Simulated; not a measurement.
# LaRu2As2 (I4/mmm): further runs on one cell, part 2 of 2

Aim: for LaRu2As2 (I4/mmm) in the cell below, make these runs: field gradients and densities at the nuclei; the cell as listed in the source, atoms relaxed.

DFT PBE, scalar-relativistic, plane waves, PAW. The steps go on from the part before.

## 3. The cell as listed in the source

The input, input.yaml:

```yaml
crystal:
  lattice:
    - [-2.0903382746, 2.0903382746, 5.463883134]
    - [2.0903382746, -2.0903382746, 5.463883134]
    - [2.0903382746, 2.0903382746, -5.463883134]
  atoms:
    - { symbol: La, position: [0.0, 0.0, 0.0] }
    - { symbol: As, position: [0.3641571713, 0.3641571713, 0.0] }
    - { symbol: As, position: [0.6358428287, 0.6358428287, 0.0] }
    - { symbol: Ru, position: [0.75, 0.25, 0.5] }
    - { symbol: Ru, position: [0.25, 0.75, 0.5] }
basis:
  ecutwfc: 420
  ecutrho_ratio: 4
kpoints:
  mp_grid: { grid: [14, 14, 14] }
hamiltonian:
  xc: pbe
  pseudopotentials: { kind: paw, frozen_core: stored }
scf:
  occupations: { method: gaussian, width: 0.05 }
output:
  forces: true
  stress: true
  eigenvalues: true
  populations: true
  efg:
    contact_densities: true
    quadrupole_moments_barn: { La: 0.206, As: 0.311, Ru: 0.079 }
relax:
  f_tol: 0.01
  max_steps: 40
```

On the command line:

```
dft run input.yaml --threads 1 --pin off --max-ram 2560MiB --backend cpu --events-out ev --progress --plain --runs-dir out
```

Standard output:

```text
Warning: output.stress: scf.convergence.dr2_threshold = 1e-7 eV (the SCF's general default) is looser than the 5e-10 eV advised for a printed stress (1e-10 eV for each atom of the cell: 5). What an SCF threshold leaves in a stress goes as its square root, and in the free energy as the threshold itself, and one threshold admits the most on a small cell: of the crystals measured, under no hybrid functional and no lock of the moments, on runs that ended without the residual-converged pass, on stresses that held no estimate of that error, the worst erred by over 100 MPa in a component at 1e-7 eV an atom and by under 5 at 1e-10. Every solve of this run answers to scf.convergence.dr2_threshold, and the tensor of one is reported: a single SCF on the reported geometry and on this run's grids (its basis.xc_grid and basis.ecutrho_ratio typed), with scf.convergence.dr2_threshold at 5e-10 eV or tighter, prints it and tightens no other solve. Else set scf.convergence.dr2_threshold to 5e-10 eV or tighter. The threshold is an SCF's pass mark: one that does not reach it within its budget of iterations ends unconverged, or closes short of it on a stop that the run arms, and scf.convergence.dr2_threshold's page says what that costs each kind of run
Warning: RAYON_NUM_THREADS=1 ignored (pool sized by the plan → 1); use --threads N
basis.fft_grid_basis auto: the FFT boxes are laid along the combinations [[1, 0, 1], [0, 1, 1], [0, 0, 1]] of the cell's own vectors, 4.181, 4.181 and 6.212 Å long. The dense box has 30×30×45 points. Along the cell's own vectors, as sized, it would have 45×45×45, 2.25 times as many. Of the 16 symmetry operations that the crystal satisfies within crystal.symmetry.tolerance (time reversal apart; of a slab, those that keep its plane) the dense box along the cell's own vectors carries 16, and the one as laid loses 12 of those. basis.fft_grid_basis: typed keeps the cell's own vectors: state it where this run's energies or levels are differenced outside the engine with another run's, or held beside a run that keeps those vectors.
La: projections on atomic orbitals take those of the free atom [Kr 4d10] 4f0 5s2 5p6 5d1 6s2, of charge +0.00 (hamiltonian.pseudopotentials.projection_atoms); the dataset's partial waves leave at most 1.9e-5 of an orbital's norm unspanned inside its sphere
Ru, La: output.efg is read without spin–orbit coupling, which moves field gradients at and beside such atoms by some per cent and up to a factor of two; PAW files take it under magnetization.noncollinear and magnetization.spin_orbit
Engine: dft, x86_64-unknown-linux-gnu
Pseudopotentials: kind: paw
Pseudopotential: La, paw, valence charge 11, recommended cutoff 420 eV (normal), La.paw
Pseudopotential: As, paw, valence charge 15, recommended cutoff 420 eV (normal), As.paw
Pseudopotential: Ru, paw, valence charge 16, recommended cutoff 420 eV (normal), Ru.paw
Functional definition: PBE
  parameter kappa = 0.804
  parameter beta = 0.06672455060314922
  exchange = pbe_x(kappa = kappa, mu = beta*pi^2/3)
  correlation = pbe_c(beta = beta)
Crystal: 5 atoms, lattice volume = 95.498 Å³
Basis set: ecut = 420 eV, 1863 PW (Γ), FFT grids on a1+a3, a2+a3, a3, exchange–correlation on 60×60×90 points (8 copies of the dense FFT grid, shifted against one another)
Bands: 44, of which v1, the nominal top of the filled ones, is band 37 counted from 1 (36 counted from 0)
Symmetry: 16 space group operations
Space group: I4/mmm (ITA 139), of the structure as read, at distance tolerance 4.6e-5 Å
k-points: 244 of 2744
Non-local potential: La, projectors of the file, l = 0: 3, l = 1: 2, l = 2: 2, l = 3: 3
Non-local potential: As, projectors of the file, l = 0: 2, l = 1: 2, l = 2: 3, l = 3: 1
Non-local potential: Ru, projectors of the file, l = 0: 3, l = 1: 2, l = 2: 2, l = 3: 1
PAW form: soft (Blöchl's): semilocal exchange-correlation on the pseudo side does not see the compensation charge
PAW one-centre angular grid: La, 590 points (default); XC on 64 Gauss nodes
PAW one-centre angular grid: As, 590 points (default); XC on 64 Gauss nodes
PAW one-centre angular grid: Ru, 590 points (default); XC on 64 Gauss nodes
Initial density: superposition of atomic densities (neutral atoms: chi_scale 0, normalization atom), corrected by the library's trained network
Initial wavefunctions: pseudopotential atomic-orbital guess
Functional: x = pbe(κ = 0.804, μ = 0.2195149727645171), c = pbe(β = 0.06672455060314922)
SCF iter   1: F=—  HF=-27723.530197 eV  |F-HF|=—  |Δ(HF+E_count)|=         —  Δρ=3.27e-3  dr2=1.12e-2  ethr=1.77e-3  ⟨swp⟩=5.3  Hψ=34925  notcnv=0
preconditioner: auto → Kerker (q_TF=auto, 2.609 Å⁻¹)  [metal: Δε(μ)=0.001 eV  Ē_g=7.801 eV  σ=0.050 eV  W_gap=0.01  n_scr=32 (ndim 8)  ℏωp=22.5 eV  f_vac=0.000  D(μ)=2.79/eV (n_scr^D=22)]
SCF iter   2: F=—  HF=-27723.530939 eV  |F-HF|=—  |Δ(HF+E_count)|=   7.42e-4  Δρ=1.68e-3  dr2=2.71e-3  ethr=1.53e-5  ⟨swp⟩=2.1  Hψ=22768  notcnv=0  defer=595
SCF iter   3: F=—  HF=-27723.531061 eV  |F-HF|=—  |Δ(HF+E_count)|=   1.22e-4  Δρ=4.50e-4  dr2=2.45e-4  ethr=3.71e-6  ⟨swp⟩=2.1  Hψ=14932  notcnv=0  defer=595
SCF iter   4: F=—  HF=-27723.531077 eV  |F-HF|=—  |Δ(HF+E_count)|=   1.55e-5  Δρ=1.45e-4  dr2=2.72e-5  ethr=3.35e-7  ⟨swp⟩=2.1  Hψ=16995  notcnv=0  defer=595
SCF iter   5: F=—  HF=-27723.531081 eV  |F-HF|=—  |Δ(HF+E_count)|=   4.49e-6  Δρ=5.42e-5  dr2=5.68e-6  ethr=3.72e-8  ⟨swp⟩=2.0  Hψ=18057  notcnv=0  defer=595
SCF iter   6: F=-27723.531078 eV  HF=-27723.531078 eV  |F-HF|=6.86e-7  |Δ(HF+E_count)|=   2.76e-6  Δρ=2.35e-5  dr2=1.20e-6  ethr=3.42e-9  ⟨swp⟩=8.8  Hψ=46934  notcnv=0
SCF 1 converged in 6 iterations: F = -27723.531078 eV  dr2 = 1.20e-6
relax step   1: F+E_penalty+E_count = -27723.53107758 eV  Δ(F+E_penalty+E_count) = +0.000e0 eV  max|allowed force component| = 3.748e-2 eV/Å  Δτ_max = 0.0000 Å  (6 SCF iters, dr2 threshold 2.50e-6 eV, accepted)
Initial density: handed on by an earlier stage of this run
Initial wavefunctions: those handed on with the density
iter 1 solved again at ethr=2.62e-8 eV; its pass at ethr=3.10e-3 eV (dr2=1.91e-5 eV) is discarded
SCF iter   1: F=—  HF=-27723.531183 eV  |F-HF|=—  |Δ(HF+E_count)|=         —  Δρ=1.90e-4  dr2=1.91e-5  ethr=2.62e-8  ⟨swp⟩=2.1  Hψ=30458  notcnv=0  defer=6
preconditioner: auto → Kerker (q_TF=auto, 2.609 Å⁻¹)  [metal: Δε(μ)=0.006 eV  Ē_g=7.816 eV  σ=0.050 eV  W_gap=0.07  n_scr=32 (ndim 8)  ℏωp=22.5 eV  f_vac=0.000  D(μ)=2.82/eV (n_scr^D=24)]
SCF iter   2: F=—  HF=-27723.531161 eV  |F-HF|=—  |Δ(HF+E_count)|=   2.23e-5  Δρ=1.02e-4  dr2=6.15e-6  ethr=2.61e-8  ⟨swp⟩=1.2  Hψ=10244  notcnv=0  defer=6
SCF iter   3: F=—  HF=-27723.531160 eV  |F-HF|=—  |Δ(HF+E_count)|=   9.15e-7  Δρ=1.33e-5  dr2=1.78e-7  ethr=8.43e-9  ⟨swp⟩=2.0  Hψ=13641  notcnv=0  defer=6
iter 4 did not close the SCF: its close was put off for the readings that it lacked (scf_convergence_deferred on its scf_iter line)
SCF iter   4: F=-27723.531160 eV  HF=-27723.531160 eV  |F-HF|=2.44e-8  |Δ(HF+E_count)|=   3.12e-8  Δρ=4.90e-6  dr2=2.31e-8  ethr=2.43e-10  ⟨swp⟩=2.0  Hψ=17108  notcnv=0  defer=6
iter 5 did not close the SCF: its close was put off for the readings that it lacked (scf_convergence_deferred on its scf_iter line)
SCF iter   5: F=-27723.531160 eV  HF=-27723.531160 eV  |F-HF|=5.82e-11  |Δ(HF+E_count)|=   1.09e-8  Δρ=2.25e-6  dr2=3.83e-9  ethr=3.17e-11  ⟨swp⟩=2.0  Hψ=18302  notcnv=0  defer=6
SCF iter   6: F=-27723.531160 eV  HF=-27723.531160 eV  |F-HF|=2.18e-11  |Δ(HF+E_count)|=  5.35e-10  Δρ=4.40e-7  dr2=1.78e-10  ethr=5.25e-12  ⟨swp⟩=5.2  Hψ=35430  notcnv=0
SCF 2 converged in 6 iterations: F = -27723.531160 eV  dr2 = 1.78e-10
relax step   2: F+E_penalty+E_count = -27723.53115981 eV  Δ(F+E_penalty+E_count) = -8.224e-5 eV  max|allowed force component| = 1.102e-2 eV/Å  Δτ_max = 0.0031 Å  (6 SCF iters, accepted)
SCF iter   1: F=—  HF=-27723.531188 eV  |F-HF|=—  |Δ(HF+E_count)|=         —  Δρ=4.34e-5  dr2=1.04e-6  ethr=1.35e-8  ⟨swp⟩=3.1  Hψ=22018  notcnv=0
preconditioner: auto → Kerker (q_TF=auto, 2.609 Å⁻¹)  [metal: Δε(μ)=0.007 eV  Ē_g=7.817 eV  σ=0.050 eV  W_gap=0.08  n_scr=32 (ndim 8)  ℏωp=22.5 eV  f_vac=0.000  D(μ)=2.82/eV (n_scr^D=24)]
SCF iter   2: F=—  HF=-27723.531168 eV  |F-HF|=—  |Δ(HF+E_count)|=   2.02e-5  Δρ=2.34e-5  dr2=3.51e-7  ethr=1.42e-9  ⟨swp⟩=1.0  Hψ=12692  notcnv=0
iter 3 did not close the SCF: its close was put off for the readings that it lacked (scf_convergence_deferred on its scf_iter line)
SCF iter   3: F=-27723.531167 eV  HF=-27723.531167 eV  |F-HF|=1.94e-8  |Δ(HF+E_count)|=   5.82e-8  Δρ=3.40e-6  dr2=1.75e-8  ethr=4.81e-10  ⟨swp⟩=2.0  Hψ=13747  notcnv=0
iter 4 did not close the SCF: its close was put off for the readings that it lacked (scf_convergence_deferred on its scf_iter line)
SCF iter   4: F=-27723.531167 eV  HF=-27723.531167 eV  |F-HF|=2.54e-9  |Δ(HF+E_count)|=   6.41e-9  Δρ=1.56e-6  dr2=3.70e-9  ethr=2.39e-11  ⟨swp⟩=2.0  Hψ=17068  notcnv=0
iter 5 did not close the SCF: its close was put off for the readings that it lacked (scf_convergence_deferred on its scf_iter line)
SCF iter   5: F=-27723.531167 eV  HF=-27723.531167 eV  |F-HF|=2.91e-10  |Δ(HF+E_count)|=   1.04e-9  Δρ=5.92e-7  dr2=6.12e-10  ethr=5.07e-12  ⟨swp⟩=2.0  Hψ=17668  notcnv=0
SCF iter   6: F=-27723.531167 eV  HF=-27723.531167 eV  |F-HF|=1.82e-11  |Δ(HF+E_count)|=  9.82e-11  Δρ=1.50e-7  dr2=3.67e-11  ethr=1.00e-12  ⟨swp⟩=3.6  Hψ=31482  notcnv=0
SCF 3 converged in 6 iterations: F = -27723.531167 eV  dr2 = 3.67e-11
relax step   3: F+E_penalty+E_count = -27723.53116748 eV  Δ(F+E_penalty+E_count) = -7.666e-6 eV  max|allowed force component| = 3.389e-5 eV/Å  Δτ_max = 0.0007 Å  (6 SCF iters, accepted)
SCF converged after 6 iterations
Free energy (F): -27723.531167 eV
Harris-Foulkes:  -27723.531167 eV  (|F-HF|=1.82e-11)
Internal energy: -27723.527642 eV  (E = F + TS)
E sigma→0 (E₀):  -27723.529405 eV
Entropy (-TS):   -0.003526 eV (-0.705 meV/atom)
Fermi energy:    16.155457 eV
--- Per-component energies (eV) ---
  E_band       = -629.286078
  E_kinetic    = 1435.165268
  E_local      = -7702.468685  (includes V_loc(G=0)·N_el)
  E_nonlocal   = -551.725338
  E_hartree    = 3514.597692
  E_xc         = -680.913514
  E_vxc        = -787.545572  (∫ρ·V_xc dr)
  E_paw        = -16014.391569  (= ΣΔE_a)
  E_vpaw       = -51.906909  (= ΣTr[D̂ρ^β])
  E_aug_tail   = -0.000361  (compensation charges beyond the density's cutoff)
  E_ewald      = -7723.791134
  E_smearing   = -0.003526  (= −TS)
  E_closure    = 0.000000  (closes the sum)
  Σ components = -27723.531167   (vs F -27723.531167, Δ=0.00e0)
--- Forces (eV/Å), atoms counted from 1 ---
  atom   1  La     0.00000000     0.00000000     0.00000000
  atom   2  As    -0.00000000    -0.00000000     0.00003389
  atom   3  As    -0.00000000     0.00000000    -0.00003389
  atom   4  Ru     0.00000000     0.00000000     0.00000000
  atom   5  Ru    -0.00000000    -0.00000000     0.00000000
  max |Σ_I F_I| component: 4.77e-18 eV/Å
--- Stress (GPa, compression-positive) ---
        1.369371       0.000000      -0.000000
        0.000000       1.369371      -0.000000
        0.000000      -0.000000       0.327281
  P = ⅓ Tr σ = 1.0220 GPa (10.220 kbar)
--- PAW observables at the nuclei: V_zz in 10²¹ V/m², potentials from the cell's mean, atoms counted from 1 ---
  atom   1  La V_zz =    -6.009459   η = 0.0000   by run symmetry: allowed   C_q = -29.9335 MHz
            electrostatic potential = -9880.333042 V   contact ρ = 2247062.325763 e/Å³
  atom   2  As V_zz =    +5.316290   η = 0.0000   by run symmetry: allowed   C_q = +39.9782 MHz
            electrostatic potential = -4522.516143 V   contact ρ = 235490.383192 e/Å³
  atom   3  As V_zz =    +5.316290   η = 0.0000   by run symmetry: allowed   C_q = +39.9782 MHz
            electrostatic potential = -4522.516143 V   contact ρ = 235490.383192 e/Å³
  atom   4  Ru V_zz =    +2.255999   η = 0.0000   by run symmetry: allowed   C_q = +4.3094 MHz
            electrostatic potential = -6798.531081 V   contact ρ = 719462.652366 e/Å³
  atom   5  Ru V_zz =    +2.255999   η = 0.0000   by run symmetry: allowed   C_q = +4.3094 MHz
            electrostatic potential = -6798.531081 V   contact ρ = 719462.652366 e/Å³
--- Band table (eV; the first three rows and the last of 244) ---
  k-point 0: bands = ["-56.3115", "-56.2746", "-26.5175", "-26.5175", "-26.3091", "-26.3091", "-26.2854", "-26.2372", "-19.9190", "-19.9092", "-19.9092", "-19.8999", "-19.8999", "-19.8978", "-19.8746", "-19.8665", "-19.8648", "-19.8627", "-16.6566", "-0.4438", "-0.3215", "-0.3215", "3.2354", "4.9827", "9.6782", "11.3858", "11.3858", "12.1833", "12.1863", "12.9149", "12.9149", "14.6507", "14.7771", "15.3955", "15.3955", "15.4120", "15.7859", "17.1088", "17.3698", "17.3698", "18.0400", "18.0408", "18.1634", "18.2471"]
  k-point 1: bands = ["-56.3106", "-56.2755", "-26.5189", "-26.5064", "-26.3210", "-26.3081", "-26.2840", "-26.2382", "-19.9190", "-19.9095", "-19.9093", "-19.9005", "-19.9004", "-19.8978", "-19.8742", "-19.8666", "-19.8648", "-19.8627", "-16.6545", "-0.4374", "-0.3557", "-0.3360", "3.3239", "4.9828", "9.7765", "11.2229", "11.4389", "12.1384", "12.2844", "12.7282", "13.0451", "14.6203", "14.7798", "15.3276", "15.3657", "15.3975", "15.7095", "17.1042", "17.1129", "17.4587", "18.0426", "18.0648", "18.1608", "18.2316"]
  k-point 2: bands = ["-56.3080", "-56.2780", "-26.5229", "-26.4750", "-26.3542", "-26.3052", "-26.2802", "-26.2411", "-19.9190", "-19.9104", "-19.9098", "-19.9019", "-19.9016", "-19.8978", "-19.8731", "-19.8668", "-19.8646", "-19.8627", "-16.6486", "-0.4375", "-0.4200", "-0.3763", "3.5509", "4.9860", "10.0145", "10.9154", "11.5907", "12.1143", "12.2471", "12.5051", "13.2681", "14.5692", "14.7226", "15.1775", "15.1902", "15.2185", "15.7009", "16.6530", "17.1523", "17.6432", "18.0439", "18.1124", "18.1614", "18.1947"]
  k-point 243: bands = ["-56.3115", "-56.2746", "-26.5175", "-26.5175", "-26.3091", "-26.3091", "-26.2857", "-26.2371", "-19.9172", "-19.9058", "-19.9058", "-19.9033", "-19.9033", "-19.8997", "-19.8751", "-19.8659", "-19.8642", "-19.8633", "-16.6542", "-0.5540", "-0.3154", "-0.3154", "3.9756", "4.2689", "10.0485", "11.2159", "11.2159", "11.8488", "12.2027", "12.7581", "12.7581", "13.6437", "15.5042", "15.7617", "16.0111", "16.0111", "16.9992", "17.1088", "17.5643", "17.7400", "17.9510", "17.9510", "18.1041", "18.3289"]
--- Relaxed structure (3 steps of the walk, 3 accepted, 0 SCFs on fresh bases) ---
  F+E_penalty+E_count = -27723.53116748 eV   max|allowed force component| = 3.389e-5 eV/Å
  atoms:
    - { symbol: La, position: [4.426791415587395e-36, -1.2560570764552852e-35, -8.133779348965457e-36] }
    - { symbol: As, position: [0.3643739758752157, 0.3643739758752157, 2.3177672127140505e-35] }
    - { symbol: As, position: [0.6356260241247842, 0.6356260241247842, 1.8498949492779847e-35] }
    - { symbol: Ru, position: [0.7499999999999999, 0.25, 0.49999999999999994] }
    - { symbol: Ru, position: [0.25, 0.7499999999999999, 0.49999999999999994] }
--- Löwdin populations: 5 sites ---
  site symbol       q [e]
     0     La     10.7750
     1     As     14.9817
     2     As     14.9817
     3     Ru     15.9670
     4     Ru     15.9670
  spilling = 0.004487 (of n_electrons = 73.000000)
```

It took 80 s on 1 thread of Intel Xeon 6975P-C (Granite Rapids), shared host; peak memory 0.98 GiB.

Step by step:

| step | energy from step 1 (meV/atom) | largest force component (eV/Å) |
| --- | --- | --- |
| 1 | 0.0 | 0.037 |
| 2 | 0.0 | 0.011 |
| 3 | 0.0 | 0.000 |

Step 1 is the start. The run keeps the 16 symmetry operations that it found, so it can't reach a distortion that breaks them.

Result: volume 19.100 Å³/atom, pressure 1.02 GPa, no gap.

| site | Vzz (10²¹ V/m²) | η | isotope | CQ (MHz) |
| --- | --- | --- | --- | --- |
| La1 | -6.009 | 0.00 | 139La | -29.93 |
| As2 | 5.316 | 0.00 | 75As | 39.98 |
| As3 | 5.316 | 0.00 | 75As | 39.98 |
| Ru4 | 2.256 | 0.00 | 99Ru | 4.31 |
| Ru5 | 2.256 | 0.00 | 99Ru | 4.31 |

## 4. What came out

What follows sums up all 2 parts.

```
                            quantity                     value
              largest field gradient  -5.91 × 10²¹ V/m² at La1
largest field gradient (listed cell)  -6.01 × 10²¹ V/m² at La1
         pressure at the listed cell                   1.0 GPa
```

In words: At the listed cell this level shows 1.0 GPa: it wants a larger volume, 19.22 against 19.10 Å³/atom.
